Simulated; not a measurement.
NiRh:

```
CELL_PARAMETERS angstrom
1.31413 0.75871 4.11171
-1.31413 0.75871 4.11171
0.00000 -1.51742 4.11171
ATOMIC_POSITIONS crystal
Rh 0.50000 0.50000 0.50000
Ni 0.00000 0.00000 0.00000
```

The cell comes from a database or a generator and needn't be the stable form of this composition.

* Program: an electronic-structure code
* Task: relaxation of cell and atoms
* Functional: r2SCAN
* Dispersion: D4
* Potentials or basis: built-in PAW
* Cutoff: 500 eV (not typed: the program's choice for these potentials)
* k mesh: 12 × 12 × 12
* Occupations: fermi-dirac, width 0.05 eV
* Spin: collinear spin, ferromagnetic start
* Starting moments: [0.6, 1.0] μB

At the start: volume 12.30 Å³/atom.

Question: Where does the relaxation end?

Answer: It ends after 5 steps and the volume is 12.38 Å³/atom (+0.7 %); space group R-3m (No. 166, to 0.05 Å); moment 1.68 μB per cell.

Step by step:
```
step  energy change (eV)  largest force (eV/Å)  volume (Å³)
   1              0.0000                0.0000        24.60
   2             -0.0063                0.0000        24.73
   3             -0.0067                0.0000        24.76
   4             -0.0066                0.0000        24.77
   5             -0.0068                0.0000        24.77
```

Final structure:
```xyz
2
Lattice="1.3090 0.7557 4.1727 -1.3090 0.7557 4.1727 0.0000 -1.5115 4.1727" Properties=species:S:1:pos:R:3 pbc="T T T"
Rh    0.0000    0.0000    6.2591
Ni    0.0000    0.0000    0.0000
```

Caveat: the magnetic or orbital state may not be the lowest; the plane-wave basis is chosen anew once the cell has moved, so the energies of steps on either side of that aren't comparable; pairwise dispersion overbinds metals, which lowers pressure and volume; the PAW data sets come from PBE, with cores solved anew for the run's functional, which leaves a small shift of forces and pressure.

Run time: the r2SCAN+D4 cell relaxation behind this (2 atoms in its input) took 66 s of wall time on 2 threads of Intel Xeon 6975P-C (Granite Rapids), with a peak memory of 0.63 GiB. The command was `dft run input.yaml --threads 2 --pin off --max-ram 5632MiB --backend cpu --events-out ev --progress --plain --runs-dir out`. The host was shared, and the program was a development build.
